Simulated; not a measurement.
# AsF3 (triplet): PBE, r2SCAN, PBE0, B3LYP, wB97M-V, B2PLYP over vertical spin and charge gaps, cc-pVDZ, part 2 of 3

Gaussian basis; cc-pVDZ, all electrons in the functionals, frozen cores in the correlation of double hybrids and RPA. The steps go on from the part before.

**13. PBE0, charge 0, singlet**

File in.yaml:

```yaml
crystal:
  periodic: [false, false, false]
  atoms:
    - {symbol: As, position_ang: [0.000000, -0.157588, 0.000000]}
    - {symbol: F, position_ang: [0.000000, 1.552094, 0.000000]}
    - {symbol: F, position_ang: [0.000000, -0.465316, 1.753861]}
    - {symbol: F, position_ang: [0.000000, -0.465316, -1.753861]}
basis:
  gaussian: {orbitals: cc-pVDZ}
magnetization: {spin_polarized: true, initial_magnetization: 0}
hamiltonian: {xc: {name: PBE0}}
output: {forces: true, orbitals: {seedname: orbitals}}
```

Run with:

```
dft run in.yaml --threads 1 --pin off --events-out ev --progress --plain --max-ram 4096MiB --backend cpu
```

The program printed (excerpt; [...] marks lines left out):

```text
Functional definition: PBE0
  name "PBE0"
  cite "Adamo & Barone, J. Chem. Phys. 110, 6158 (1999) doi:10.1063/1.478522"
  cite "Perdew, Burke & Ernzerhof, Phys. Rev. Lett. 77, 3865 (1996) doi:10.1103/PhysRevLett.77.3865"
  parent pbe
[...]
716 factors; integrals over basis functions are off by at most 7.1e-4 eV
[...]
Total energy: -68975.66639700 eV, -2534.8089867039 hartree
Atom 0 at     0.000000    -0.157588     0.000000 Å, force     0.000000    -2.081524     0.000000 eV/Å
Atom 1 at     0.000000     1.552094     0.000000 Å, force    -0.000000     1.043733     0.000000 eV/Å
Atom 2 at     0.000000    -0.465316     1.753861 Å, force    -0.000000     0.518895     1.449786 eV/Å
Atom 3 at     0.000000    -0.465316    -1.753861 Å, force    -0.000000     0.518895    -1.449786 eV/Å
Dipole moment:     0.000000    -0.086079    -0.000000 e Å
```

It took 4.2 s on 1 thread of AMD EPYC 7R13, shared host.

From the report: ⟨S²⟩ of the determinant 0.000 (pure singlet: 0.00).

From charge 0, triplet: -27.7 kcal/mol.

**14. PBE0, charge 0, quintet**

Changes to in.yaml since step 13:

```diff
@@ -9,4 +9,4 @@
   gaussian: {orbitals: cc-pVDZ}
-magnetization: {spin_polarized: true, initial_magnetization: 0}
+magnetization: {spin_polarized: true, initial_magnetization: 4}
 hamiltonian: {xc: {name: PBE0}}
-output: {forces: true, orbitals: {seedname: orbitals}}
+output: {orbitals: {seedname: orbitals}}
```

Same command.

The program printed (excerpt; [...] marks lines left out):

```text
Functional definition: PBE0
  name "PBE0"
  cite "Adamo & Barone, J. Chem. Phys. 110, 6158 (1999) doi:10.1063/1.478522"
  cite "Perdew, Burke & Ernzerhof, Phys. Rev. Lett. 77, 3865 (1996) doi:10.1103/PhysRevLett.77.3865"
  parent pbe
[...]
716 factors; integrals over basis functions are off by at most 7.1e-4 eV
[...]
mean field -68965.71122814 eV, -2534.4431409960 hartree, gradient 4.1e-6 eV, S^2 6.009692; 3 other end points of the search recorded, 0 dependent functions left out
reference -68965.71124618 eV, -2534.4431416592 hartree; 32, 28 occupied and 37, 41 virtual orbitals, 716 factors
Total energy: -68965.71124618 eV, -2534.4431416592 hartree
```

Wall time 5.5 s (1 thread of AMD EPYC 7R13, shared host).

From the report: ⟨S²⟩ of the determinant 6.010 (pure quintet: 6.00).

From charge 0, triplet: +201.9 kcal/mol.

**15. PBE0, charge 1, doublet**

Changes to in.yaml since step 14:

```diff
@@ -9,3 +9,4 @@
   gaussian: {orbitals: cc-pVDZ}
-magnetization: {spin_polarized: true, initial_magnetization: 4}
+total_charge: 1
+magnetization: {spin_polarized: true, initial_magnetization: 1}
 hamiltonian: {xc: {name: PBE0}}
```

Launched as before.

The program printed (excerpt; [...] marks lines left out):

```text
Functional definition: PBE0
  name "PBE0"
  cite "Adamo & Barone, J. Chem. Phys. 110, 6158 (1999) doi:10.1063/1.478522"
  cite "Perdew, Burke & Ernzerhof, Phys. Rev. Lett. 77, 3865 (1996) doi:10.1103/PhysRevLett.77.3865"
  parent pbe
[...]
716 factors; integrals over basis functions are off by at most 7.1e-4 eV
[...]
mean field -68964.94556607 eV, -2534.4150034339 hartree, gradient 3.5e-5 eV, S^2 0.759213; 0 other end points of the search recorded, 0 dependent functions left out
reference -68964.94557962 eV, -2534.4150039321 hartree; 30, 29 occupied and 39, 40 virtual orbitals, 716 factors
Total energy: -68964.94557962 eV, -2534.4150039321 hartree
```

It took 2.6 s on 1 thread of AMD EPYC 7R13, shared host.

From the report: ⟨S²⟩ of the determinant 0.759 (pure doublet: 0.75).

From charge 0, triplet: +219.5 kcal/mol.

**16. PBE0, charge 1, quartet**

Changes to in.yaml since step 15:

```diff
@@ -10,3 +10,3 @@
 total_charge: 1
-magnetization: {spin_polarized: true, initial_magnetization: 1}
+magnetization: {spin_polarized: true, initial_magnetization: 3}
 hamiltonian: {xc: {name: PBE0}}
```

The command is unchanged.

The program printed (excerpt; [...] marks lines left out):

```text
Functional definition: PBE0
  name "PBE0"
  cite "Adamo & Barone, J. Chem. Phys. 110, 6158 (1999) doi:10.1063/1.478522"
  cite "Perdew, Burke & Ernzerhof, Phys. Rev. Lett. 77, 3865 (1996) doi:10.1103/PhysRevLett.77.3865"
  parent pbe
[...]
716 factors; integrals over basis functions are off by at most 7.1e-4 eV
[...]
mean field -68959.95570650 eV, -2534.2316294772 hartree, gradient 1.6e-6 eV, S^2 3.763008; 3 other end points of the search recorded, 0 dependent functions left out
reference -68959.95572168 eV, -2534.2316300349 hartree; 31, 28 occupied and 38, 41 virtual orbitals, 716 factors
Total energy: -68959.95572168 eV, -2534.2316300349 hartree
```

Run time: 6 s. Hardware: 1 thread of AMD EPYC 7R13, shared host.

From the report: ⟨S²⟩ of the determinant 3.763 (pure quartet: 3.75).

From charge 0, triplet: +334.6 kcal/mol.

**17. B3LYP, charge 0, triplet**

Changes to in.yaml since step 16:

```diff
@@ -9,5 +9,3 @@
   gaussian: {orbitals: cc-pVDZ}
-total_charge: 1
-magnetization: {spin_polarized: true, initial_magnetization: 3}
-hamiltonian: {xc: {name: PBE0}}
-output: {orbitals: {seedname: orbitals}}
+magnetization: {spin_polarized: true, initial_magnetization: 2}
+hamiltonian: {xc: {name: B3LYP}}
```

Same command.

The program printed (excerpt; [...] marks lines left out):

```text
Functional definition: B3LYP
  name "B3LYP"
  cite "Stephens, Devlin, Chabalowski & Frisch, J. Phys. Chem. 98, 11623 (1994) doi:10.1021/j100096a001"
  cite "Becke, Phys. Rev. A 38, 3098 (1988) doi:10.1103/PhysRevA.38.3098"
  cite "Lee, Yang & Parr, Phys. Rev. B 37, 785 (1988) doi:10.1103/PhysRevB.37.785"
  cite "Vosko, Wilk & Nusair, Can. J. Phys. 58, 1200 (1980) doi:10.1139/p80-159"
[...]
716 factors; integrals over basis functions are off by at most 7.1e-4 eV
[...]
mean field -68990.47154969 eV, -2535.3530660301 hartree, gradient 2.1e-5 eV, S^2 2.005143; 0 other end points of the search recorded, 0 dependent functions left out
reference -68990.47170125 eV, -2535.3530715998 hartree; 31, 29 occupied and 38, 40 virtual orbitals, 716 factors
Total energy: -68990.47170125 eV, -2535.3530715998 hartree
```

Run time: 2.5 s. Hardware: 1 thread of AMD EPYC 7R13, shared host.

From the report: ⟨S²⟩ of the determinant 2.005 (pure triplet: 2.00).

**18. B3LYP, charge 0, singlet**

Changes to in.yaml since step 17:

```diff
@@ -9,3 +9,3 @@
   gaussian: {orbitals: cc-pVDZ}
-magnetization: {spin_polarized: true, initial_magnetization: 2}
+magnetization: {spin_polarized: true, initial_magnetization: 0}
 hamiltonian: {xc: {name: B3LYP}}
```

Launched as before.

The program printed (excerpt; [...] marks lines left out):

```text
Functional definition: B3LYP
  name "B3LYP"
  cite "Stephens, Devlin, Chabalowski & Frisch, J. Phys. Chem. 98, 11623 (1994) doi:10.1021/j100096a001"
  cite "Becke, Phys. Rev. A 38, 3098 (1988) doi:10.1103/PhysRevA.38.3098"
  cite "Lee, Yang & Parr, Phys. Rev. B 37, 785 (1988) doi:10.1103/PhysRevB.37.785"
  cite "Vosko, Wilk & Nusair, Can. J. Phys. 58, 1200 (1980) doi:10.1139/p80-159"
[...]
716 factors; integrals over basis functions are off by at most 7.1e-4 eV
[...]
mean field -68991.87339139 eV, -2535.4045827623 hartree, gradient 6.3e-6 eV, S^2 0.000000; 1 other end points of the search recorded, 0 dependent functions left out
reference -68991.87353817 eV, -2535.4045881561 hartree; 30, 30 occupied and 39, 39 virtual orbitals, 716 factors
Total energy: -68991.87353817 eV, -2535.4045881561 hartree
```

It took 3 s on 1 thread of AMD EPYC 7R13, shared host.

From the report: ⟨S²⟩ of the determinant 0.000 (pure singlet: 0.00).

From charge 0, triplet: -32.3 kcal/mol.

**19. B3LYP, charge 0, quintet**

Changes to in.yaml since step 18:

```diff
@@ -9,3 +9,3 @@
   gaussian: {orbitals: cc-pVDZ}
-magnetization: {spin_polarized: true, initial_magnetization: 0}
+magnetization: {spin_polarized: true, initial_magnetization: 4}
 hamiltonian: {xc: {name: B3LYP}}
```

The command is unchanged.

The program printed (excerpt; [...] marks lines left out):

```text
Functional definition: B3LYP
  name "B3LYP"
  cite "Stephens, Devlin, Chabalowski & Frisch, J. Phys. Chem. 98, 11623 (1994) doi:10.1021/j100096a001"
  cite "Becke, Phys. Rev. A 38, 3098 (1988) doi:10.1103/PhysRevA.38.3098"
  cite "Lee, Yang & Parr, Phys. Rev. B 37, 785 (1988) doi:10.1103/PhysRevB.37.785"
  cite "Vosko, Wilk & Nusair, Can. J. Phys. 58, 1200 (1980) doi:10.1139/p80-159"
[...]
716 factors; integrals over basis functions are off by at most 7.1e-4 eV
[...]
mean field -68981.71380373 eV, -2535.0312248022 hartree, gradient 4.2e-6 eV, S^2 6.008387; 3 other end points of the search recorded, 0 dependent functions left out
reference -68981.71396421 eV, -2535.0312306997 hartree; 32, 28 occupied and 37, 41 virtual orbitals, 716 factors
Total energy: -68981.71396421 eV, -2535.0312306997 hartree
```

It took 5 s on 1 thread of AMD EPYC 7R13, shared host.

From the report: ⟨S²⟩ of the determinant 6.008 (pure quintet: 6.00).

From charge 0, triplet: +202.0 kcal/mol.

**20. B3LYP, charge 1, doublet**

Changes to in.yaml since step 19:

```diff
@@ -9,3 +9,4 @@
   gaussian: {orbitals: cc-pVDZ}
-magnetization: {spin_polarized: true, initial_magnetization: 4}
+total_charge: 1
+magnetization: {spin_polarized: true, initial_magnetization: 1}
 hamiltonian: {xc: {name: B3LYP}}
```

The command is unchanged.

The program printed (excerpt; [...] marks lines left out):

```text
Functional definition: B3LYP
  name "B3LYP"
  cite "Stephens, Devlin, Chabalowski & Frisch, J. Phys. Chem. 98, 11623 (1994) doi:10.1021/j100096a001"
  cite "Becke, Phys. Rev. A 38, 3098 (1988) doi:10.1103/PhysRevA.38.3098"
  cite "Lee, Yang & Parr, Phys. Rev. B 37, 785 (1988) doi:10.1103/PhysRevB.37.785"
  cite "Vosko, Wilk & Nusair, Can. J. Phys. 58, 1200 (1980) doi:10.1139/p80-159"
[...]
716 factors; integrals over basis functions are off by at most 7.1e-4 eV
[...]
mean field -68981.11784111 eV, -2535.0093235798 hartree, gradient 1.2e-5 eV, S^2 0.757080; 0 other end points of the search recorded, 0 dependent functions left out
reference -68981.11798103 eV, -2535.0093287217 hartree; 30, 29 occupied and 39, 40 virtual orbitals, 716 factors
Total energy: -68981.11798103 eV, -2535.0093287217 hartree
```

Run time: 2.5 s. Hardware: 1 thread of AMD EPYC 7R13, shared host.

From the report: ⟨S²⟩ of the determinant 0.757 (pure doublet: 0.75).

From charge 0, triplet: +215.7 kcal/mol.

**21. B3LYP, charge 1, quartet**

Changes to in.yaml since step 20:

```diff
@@ -10,3 +10,3 @@
 total_charge: 1
-magnetization: {spin_polarized: true, initial_magnetization: 1}
+magnetization: {spin_polarized: true, initial_magnetization: 3}
 hamiltonian: {xc: {name: B3LYP}}
```

Same command.

The program printed (excerpt; [...] marks lines left out):

```text
Functional definition: B3LYP
  name "B3LYP"
  cite "Stephens, Devlin, Chabalowski & Frisch, J. Phys. Chem. 98, 11623 (1994) doi:10.1021/j100096a001"
  cite "Becke, Phys. Rev. A 38, 3098 (1988) doi:10.1103/PhysRevA.38.3098"
  cite "Lee, Yang & Parr, Phys. Rev. B 37, 785 (1988) doi:10.1103/PhysRevB.37.785"
  cite "Vosko, Wilk & Nusair, Can. J. Phys. 58, 1200 (1980) doi:10.1139/p80-159"
[...]
716 factors; integrals over basis functions are off by at most 7.1e-4 eV
[...]
mean field -68976.12736952 eV, -2534.8259271314 hartree, gradient 8.5e-7 eV, S^2 3.761424; 3 other end points of the search recorded, 0 dependent functions left out
reference -68976.12751523 eV, -2534.8259324864 hartree; 31, 28 occupied and 38, 41 virtual orbitals, 716 factors
Total energy: -68976.12751523 eV, -2534.8259324864 hartree
```

Wall time 6 s (1 thread of AMD EPYC 7R13, shared host).

From the report: ⟨S²⟩ of the determinant 3.761 (pure quartet: 3.75).

From charge 0, triplet: +330.8 kcal/mol.

**22. wB97M-V, charge 0, triplet**

Changes to in.yaml since step 21:

```diff
@@ -9,4 +9,4 @@
   gaussian: {orbitals: cc-pVDZ}
-total_charge: 1
-magnetization: {spin_polarized: true, initial_magnetization: 3}
-hamiltonian: {xc: {name: B3LYP}}
+magnetization: {spin_polarized: true, initial_magnetization: 2}
+hamiltonian: {xc: {name: wB97M-V}}
+output: {forces: true, orbitals: {seedname: orbitals}}
```

The command is unchanged.

The program printed:

```text
Functional definition: wB97M-V
  name "wB97M-V"
  cite "Mardirossian & Head-Gordon, J. Chem. Phys. 144, 214110 (2016) doi:10.1063/1.4952647"
  cite "Becke, J. Chem. Phys. 107, 8554 (1997) doi:10.1063/1.475007"
  cite "Vydrov & Van Voorhis, J. Chem. Phys. 133, 244103 (2010) doi:10.1063/1.3521275"
  # Of w^i u^j: cxij and so on, Table III.
  parameter omega = 0.3/bohr
  parameter cx = 0.15
  parameter cx01 = 1.007
  parameter cx10 = 0.259
  parameter css00 = 0.443
  parameter css04 = -1.437
  parameter css10 = -4.535
  parameter css20 = -3.390
  parameter css43 = 4.278
  parameter cos00 = 1.000
  parameter cos10 = 1.358
  parameter cos20 = 2.924
  parameter cos21 = -8.812
  parameter cos60 = -1.390
  parameter cos61 = 9.142
  parameter b = 6.0
  parameter c = 0.01
  gx(w, u) = 1 - cx + cx01*u + cx10*w
  gss(w, u) = css00 + css04*u^4 + css10*w + css20*w^2 + css43*w^4*u^3
  gos(w, u) = cos00 + cos10*w + (cos20 + cos21*u)*w^2 + (cos60 + cos61*u)*w^6
  exchange = spin_sum(e_x_unif_sr(omega)*gx(b97_w, b97_u_x)) + cx*exact_x_sr(omega) + exact_x_lr(omega)
  correlation = spin_sum(e_c_pw_mod_same_spin*gss(b97_w, b97_u_same))
      + integral(e_c_pw_mod_opposite_spin*gos(b97_w_opposite, b97_u_opposite)) + vv10(b, c)
716 factors; integrals over basis functions are off by at most 7.1e-4 eV
144 factors; integrals over basis functions are off by at most 2.8e-6 eV
mean field evaluation 1: about -68980.8731 eV, gradient 3.0e1 eV
mean field evaluation 2: about -68980.3448 eV, gradient 3.6e1 eV
mean field evaluation 4: about -68984.1347 eV, gradient 5.3e-1 eV
mean field evaluation 8: about -68984.1608 eV, gradient 3.3e-2 eV
mean field evaluation 16: about -68984.1608 eV, gradient 2.8e-4 eV
mean field -68984.16084817 eV, -2535.1211520264 hartree, gradient 6.5e-5 eV, S^2 2.006807; 0 other end points of the search recorded, 0 dependent functions left out
the calculation of the forces begins
reference -68984.16087021 eV, -2535.1211528364 hartree; 31, 29 occupied and 38, 40 virtual orbitals, 716 factors
Total energy: -68984.16087021 eV, -2535.1211528364 hartree
Atom 0 at     0.000000    -0.157588     0.000000 Å, force    -0.000000    -0.792564    -0.000000 eV/Å
Atom 1 at     0.000000     1.552094     0.000000 Å, force     0.000000     0.946616     0.000000 eV/Å
Atom 2 at     0.000000    -0.465316     1.753861 Å, force    -0.000000    -0.077026     0.560703 eV/Å
Atom 3 at     0.000000    -0.465316    -1.753861 Å, force     0.000000    -0.077026    -0.560703 eV/Å
Dipole moment:     0.000000    -0.208604     0.000000 e Å
```

Wall time 10 s (1 thread of AMD EPYC 7R13, shared host); peak memory 0.34 GiB.

From the report: ⟨S²⟩ of the determinant 2.007 (pure triplet: 2.00).

**23. wB97M-V, charge 0, singlet**

Changes to in.yaml since step 22:

```diff
@@ -9,3 +9,3 @@
   gaussian: {orbitals: cc-pVDZ}
-magnetization: {spin_polarized: true, initial_magnetization: 2}
+magnetization: {spin_polarized: true, initial_magnetization: 0}
 hamiltonian: {xc: {name: wB97M-V}}
```

Launched as before.

The program printed (excerpt; [...] marks lines left out):

```text
Functional definition: wB97M-V
  name "wB97M-V"
  cite "Mardirossian & Head-Gordon, J. Chem. Phys. 144, 214110 (2016) doi:10.1063/1.4952647"
  cite "Becke, J. Chem. Phys. 107, 8554 (1997) doi:10.1063/1.475007"
  cite "Vydrov & Van Voorhis, J. Chem. Phys. 133, 244103 (2010) doi:10.1063/1.3521275"
  # Of w^i u^j: cxij and so on, Table III.
[...]
  gx(w, u) = 1 - cx + cx01*u + cx10*w
[...]
Total energy: -68985.53881079 eV, -2535.1717912190 hartree
Atom 0 at     0.000000    -0.157588     0.000000 Å, force    -0.000000    -2.096792    -0.000000 eV/Å
Atom 1 at     0.000000     1.552094     0.000000 Å, force     0.000000     0.892892     0.000000 eV/Å
Atom 2 at     0.000000    -0.465316     1.753861 Å, force    -0.000000     0.601950     1.327837 eV/Å
Atom 3 at     0.000000    -0.465316    -1.753861 Å, force     0.000000     0.601950    -1.327837 eV/Å
Dipole moment:     0.000000    -0.083710    -0.000000 e Å
```

Run time: 14 s. Hardware: 1 thread of AMD EPYC 7R13, shared host; peak memory 0.35 GiB.

From the report: ⟨S²⟩ of the determinant 0.000 (pure singlet: 0.00).

From charge 0, triplet: -31.8 kcal/mol.

(Part 2 of 3 ends here.)
